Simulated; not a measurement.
# CH4BFOSi: single points with varied inputs, part 2 of 2

Gaussian basis; the settings change from run to run. Earlier steps stand in the parts before.

### 6 revPBE0/6-31G*

Set apart from the defaults: multiplicity 3, D3(BJ) dispersion.

Input file in.yaml:

```yaml
crystal:
  periodic: [false, false, false]
  atoms:
    - {symbol: F, position_ang: [-1.033044, 2.137000, 1.282194]}
    - {symbol: B, position_ang: [-0.496891, 1.089339, 0.696048]}
    - {symbol: O, position_ang: [0.497741, 0.370128, 1.282216]}
    - {symbol: C, position_ang: [0.796604, -0.685649, 0.311198]}
    - {symbol: Si, position_ang: [-0.519509, -0.081925, -0.944403]}
    - {symbol: H, position_ang: [1.843113, -0.605669, 0.014100]}
    - {symbol: H, position_ang: [0.629021, -1.655370, 0.781761]}
    - {symbol: H, position_ang: [-1.641709, -1.023346, -1.197710]}
    - {symbol: H, position_ang: [0.013174, 0.409294, -2.242403]}
basis:
  gaussian: {orbitals: "6-31G*"}
magnetization: {spin_polarized: true, initial_magnetization: 2}
hamiltonian: {xc: {name: revPBE0}, dispersion: d3bj}
output: {forces: true}
```

Started as:

```console
$ dft run in.yaml --threads 2 --pin off --events-out ev --progress --plain --max-ram 4352MiB
```

Log, shortened:

```text
Functional definition: revPBE0
  name "revPBE0"
  cite "Zhang & Yang, Phys. Rev. Lett. 80, 890 (1998) doi:10.1103/PhysRevLett.80.890"
  cite "Adamo & Barone, J. Chem. Phys. 110, 6158 (1999) doi:10.1063/1.478522"
  cite "Perdew, Burke & Ernzerhof, Phys. Rev. Lett. 77, 3865 (1996) doi:10.1103/PhysRevLett.77.3865"
[...]
829 factors; integrals over basis functions are off by at most 6.2e-4 eV
[...]
mean field -14411.33804367 eV, -529.6069047493 hartree, gradient 1.8e-5 eV, S^2 2.004255; 4 other end points of the search recorded, 0 dependent functions left out
[...]
reference -14411.33807578 eV, -529.6069059291 hartree; 24, 22 occupied and 63, 65 virtual orbitals, 829 factors
Total energy: -14411.71604948 eV, -529.6207962064 hartree
Atom 0 at    -1.033044     2.137000     1.282194 Å, force    -1.021463     1.036086    -0.198548 eV/Å
Atom 1 at    -0.496891     1.089339     0.696048 Å, force    -0.530680     1.025361     0.579580 eV/Å
Atom 2 at     0.497741     0.370128     1.282216 Å, force     1.492713    -1.509319     0.288749 eV/Å
Atom 3 at     0.796604    -0.685649     0.311198 Å, force    -0.168051     0.094248    -0.135613 eV/Å
Atom 4 at    -0.519509    -0.081925    -0.944403 Å, force     0.808776    -0.742369     0.256900 eV/Å
Atom 5 at     1.843113    -0.605669     0.014100 Å, force     0.045987     0.069558    -0.088032 eV/Å
Atom 6 at     0.629021    -1.655370     0.781761 Å, force    -0.103978    -0.060343     0.007042 eV/Å
Atom 7 at    -1.641709    -1.023346    -1.197710 Å, force    -0.398027    -0.072359    -0.268062 eV/Å
Atom 8 at     0.013174     0.409294    -2.242403 Å, force    -0.125277     0.159137    -0.442014 eV/Å
Dipole moment:     0.080453    -0.423332    -0.451955 e Å
```

Run time: 4.6 s. Hardware: 2 threads of Arm Neoverse V2, shared host.

Largest force 2.142 eV/Å, dipole 3.00 D, ⟨S²⟩ 2.004.

### 7 BLYP/def2-mTZVPP

This run has D4 dispersion, high accuracy, the search for lower states set to off.

in.yaml: that of step 6 with these lines changed.

```diff
@@ -13,5 +13,5 @@
 basis:
-  gaussian: {orbitals: "6-31G*"}
-magnetization: {spin_polarized: true, initial_magnetization: 2}
-hamiltonian: {xc: {name: revPBE0}, dispersion: d3bj}
-output: {forces: true}
+  gaussian: {orbitals: def2-mTZVPP}
+hamiltonian: {xc: {name: BLYP}, dispersion: d4}
+accuracy: high
+scf: {lower_state_search: off}
```

The command is unchanged.

Log, shortened:

```text
Functional definition: BLYP
  name "BLYP"
  cite "Becke, Phys. Rev. A 38, 3098 (1988) doi:10.1103/PhysRevA.38.3098"
  cite "Lee, Yang & Parr, Phys. Rev. B 37, 785 (1988) doi:10.1103/PhysRevB.37.785"
[...]
2737 factors; integrals over basis functions are off by at most 5.5e-9 eV
[...]
mean field -14422.79748358 eV, -530.0280313984 hartree, gradient 9.6e-8 eV, S^2 0.000000; 0 other end points of the search recorded, 0 dependent functions left out
reference -14422.79754217 eV, -530.0280335513 hartree; 23, 23 occupied and 110, 110 virtual orbitals, 2737 factors
Total energy: -14423.19037591 eV, -530.0424699250 hartree
Checks for a lower state left out: stability, starts, cluster_reference, orbital_swaps, neighbouring_geometries, increment
```

It took 3.9 s on 2 threads of Arm Neoverse V2, shared host; peak memory 0.36 GiB.

### 8 BLYP/def2-mTZVP

This run has atoms shaken by 0.03 Å, high accuracy.

Input file in.yaml:

```yaml
crystal:
  periodic: [false, false, false]
  atoms:
    - {symbol: F, position_ang: [-1.097688, 2.136320, 1.252736]}
    - {symbol: B, position_ang: [-0.537562, 1.107496, 0.708868]}
    - {symbol: O, position_ang: [0.551413, 0.398671, 1.262538]}
    - {symbol: C, position_ang: [0.769540, -0.697368, 0.348365]}
    - {symbol: Si, position_ang: [-0.557084, -0.076012, -0.922074]}
    - {symbol: H, position_ang: [1.842966, -0.575433, -0.025293]}
    - {symbol: H, position_ang: [0.619732, -1.642751, 0.791143]}
    - {symbol: H, position_ang: [-1.624223, -1.051705, -1.199849]}
    - {symbol: H, position_ang: [0.006110, 0.372162, -2.277801]}
basis:
  gaussian: {orbitals: def2-mTZVP}
hamiltonian: {xc: {name: BLYP}}
accuracy: high
```

The command is unchanged.

Log:

```text
Functional definition: BLYP
  name "BLYP"
  cite "Becke, Phys. Rev. A 38, 3098 (1988) doi:10.1103/PhysRevA.38.3098"
  cite "Lee, Yang & Parr, Phys. Rev. B 37, 785 (1988) doi:10.1103/PhysRevB.37.785"
  parameter beta = 0.0042
  parameter a = 0.04918
  parameter b = 0.132
  parameter c = 0.2533
  parameter d = 0.349
  exchange = b88_x(beta = beta)
  correlation = lyp_c(a = a, b = b, c = c, d = d)
2361 factors; integrals over basis functions are off by at most 4.0e-9 eV
mean field evaluation 1: about -14412.8893 eV, gradient 6.9e1 eV
mean field evaluation 2: about -14360.4805 eV, gradient 1.6e2 eV
mean field evaluation 4: about -14422.0390 eV, gradient 1.6e1 eV
mean field evaluation 8: about -14422.4259 eV, gradient 4.8e-1 eV
mean field evaluation 16: about -14422.4224 eV, gradient 5.5e-5 eV
mean field -14422.42237344 eV, -530.0142463550 hartree, gradient 6.1e-8 eV, S^2 0.000000; 0 other end points of the search recorded, 0 dependent functions left out
reference -14422.42243271 eV, -530.0142485330 hartree; 23, 23 occupied and 92, 92 virtual orbitals, 2361 factors
Total energy: -14422.42243271 eV, -530.0142485330 hartree
```

Run time: 4 s. Hardware: 2 threads of Arm Neoverse V2, shared host; peak memory 0.33 GiB.

### 9 MP2/def2-mTZVPP

Set apart from the defaults: correlated electrons set to all.

Input file in.yaml:

```yaml
crystal:
  periodic: [false, false, false]
  atoms:
    - {symbol: F, position_ang: [-1.033044, 2.137000, 1.282194]}
    - {symbol: B, position_ang: [-0.496891, 1.089339, 0.696048]}
    - {symbol: O, position_ang: [0.497741, 0.370128, 1.282216]}
    - {symbol: C, position_ang: [0.796604, -0.685649, 0.311198]}
    - {symbol: Si, position_ang: [-0.519509, -0.081925, -0.944403]}
    - {symbol: H, position_ang: [1.843113, -0.605669, 0.014100]}
    - {symbol: H, position_ang: [0.629021, -1.655370, 0.781761]}
    - {symbol: H, position_ang: [-1.641709, -1.023346, -1.197710]}
    - {symbol: H, position_ang: [0.013174, 0.409294, -2.242403]}
basis:
  gaussian: {orbitals: def2-mTZVPP}
hamiltonian: {xc: {name: HF}}
correlation: {method: mp2, electrons: all}
```

The command is unchanged.

Log:

```text
Functional definition: HF
  name "HF"
  cite "Fock, Z. Phys. 61, 126 (1930) doi:10.1007/BF01340294"
  parent pbe
  exchange = exact_x
  correlation = 0
1218 factors; integrals over basis functions are off by at most 9.9e-4 eV
mean field evaluation 1: about -14371.6908 eV, gradient 3.9e1 eV
mean field evaluation 2: about -14371.7164 eV, gradient 3.9e1 eV
mean field evaluation 4: about -14375.0914 eV, gradient 3.9e0 eV
mean field evaluation 8: about -14375.1503 eV, gradient 3.2e-4 eV
mean field -14375.15030083 eV, -528.2770297287 hartree, gradient 2.6e-6 eV, S^2 0.000000; 0 other end points of the search recorded, 0 dependent functions left out
reference -14375.15030083 eV, -528.2770297287 hartree; 23, 23 occupied and 110, 110 virtual orbitals, 1218 factors
second order -22.94480194 eV of doubles, -0.00000000 eV of singles
Total energy: -14398.09510277 eV, -529.1202356475 hartree
```

Wall time 1.4 s (2 threads of Arm Neoverse V2, shared host).

### 10 BHLYP/def2-SVPD

This run has charge -1, multiplicity 2, restricted open-shell orbitals.

in.yaml: that of step 9 with these lines changed.

```diff
@@ -13,4 +13,6 @@
 basis:
-  gaussian: {orbitals: def2-mTZVPP}
-hamiltonian: {xc: {name: HF}}
-correlation: {method: mp2, electrons: all}
+  gaussian: {orbitals: def2-SVPD}
+total_charge: -1
+magnetization: {spin_polarized: false, initial_magnetization: 1}
+hamiltonian: {xc: {name: BHLYP}}
+output: {forces: true}
```

Same command.

Log, shortened:

```text
Functional definition: BHLYP
  name "BHLYP"
  cite "Becke, J. Chem. Phys. 98, 1372 (1993) doi:10.1063/1.464304"
  cite "Becke, Phys. Rev. A 38, 3098 (1988) doi:10.1103/PhysRevA.38.3098"
  cite "Lee, Yang & Parr, Phys. Rev. B 37, 785 (1988) doi:10.1103/PhysRevB.37.785"
[...]
1389 factors; integrals over basis functions are off by at most 1.0e-3 eV
[...]
mean field -14410.13692173 eV, -529.5627643319 hartree, gradient 5.3e-7 eV, S^2 0.750000; 7 other end points of the search recorded, 0 dependent functions left out
[...]
reference -14410.13712033 eV, -529.5627716303 hartree; 24, 23 occupied and 118, 119 virtual orbitals, 1389 factors
Total energy: -14410.13712033 eV, -529.5627716303 hartree
Atom 0 at    -1.033044     2.137000     1.282194 Å, force    -0.788982     1.887188     1.317204 eV/Å
Atom 1 at    -0.496891     1.089339     0.696048 Å, force    -0.946463    -1.507323    -3.494886 eV/Å
Atom 2 at     0.497741     0.370128     1.282216 Å, force     2.328866    -1.821820     1.160766 eV/Å
Atom 3 at     0.796604    -0.685649     0.311198 Å, force    -0.254573     0.738942     0.606211 eV/Å
Atom 4 at    -0.519509    -0.081925    -0.944403 Å, force    -0.425147     1.834850     1.853734 eV/Å
Atom 5 at     1.843113    -0.605669     0.014100 Å, force     0.131983    -0.015564     0.013127 eV/Å
Atom 6 at     0.629021    -1.655370     0.781761 Å, force     0.029328    -0.101692     0.076095 eV/Å
Atom 7 at    -1.641709    -1.023346    -1.197710 Å, force    -0.116212    -0.567743    -0.715588 eV/Å
Atom 8 at     0.013174     0.409294    -2.242403 Å, force     0.041200    -0.446839    -0.816664 eV/Å
Dipole moment:     0.266064    -0.322518    -0.025602 e Å
```

Wall time 22 s (2 threads of Arm Neoverse V2, shared host); peak memory 0.47 GiB.

Largest force 3.922 eV/Å.

### 11 All runs side by side

```tsv
level	charge	multiplicity	geometry	functions	energy (eV)	time
wPBEh/ANO-RCC-VTZP	0	1	relaxed	210	-14436.651	4.5 min
B2GP-PLYP/def2-SVP	-1	2	shaken	94	-14418.275	10 s
CAM-B3LYP/cc-pVTZ	0	1	shaken	210	-14413.686	24 s
PBE0-DH/6-31++G**	0	1	relaxed	123	-14409.907	7.5 s
revPBE0/6-31G*	0	3	relaxed	87	-14411.716	4.6 s
BLYP/def2-mTZVPP	0	1	relaxed	133	-14423.190	3.9 s
BLYP/def2-mTZVP	0	1	shaken	115	-14422.422	4 s
MP2/def2-mTZVPP	0	1	relaxed	133	-14398.095	1.4 s
BHLYP/def2-SVPD	-1	2	relaxed	142	-14410.137	22 s
```

### 12 Results

What follows sums up all 2 parts.

| quantity | value |
| --- | --- |
| runs | 9 |
| quickest | MP2/def2-mTZVPP, 1.4 s |
| slowest | wPBEh/ANO-RCC-VTZP, 4.5 min |
| spread of total energies, same state and geometry | 38.6 eV |
| dipole, same state and geometry | 2.23 to 2.54 D |

What this shows: Run time spans a factor of 202, from MP2/def2-mTZVPP to wPBEh/ANO-RCC-VTZP. The jobs differ in tasks and options as well as level. Total energies at one charge and spin differ by 39 eV between levels, so only differences within one level mean anything. Some of these runs are scalar-relativistic and others not, which shifts the totals of all-electron atoms past neon by eV; core potentials, where a basis has them, take the core out of the total altogether. At the PBE0-D4/def2-TZVP geometry and in the same state, runs without warnings or point charges leave forces up to 0.35 eV/Å (PBE0-DH/6-31++G**), against 39.6 eV/Å where the atoms were moved.
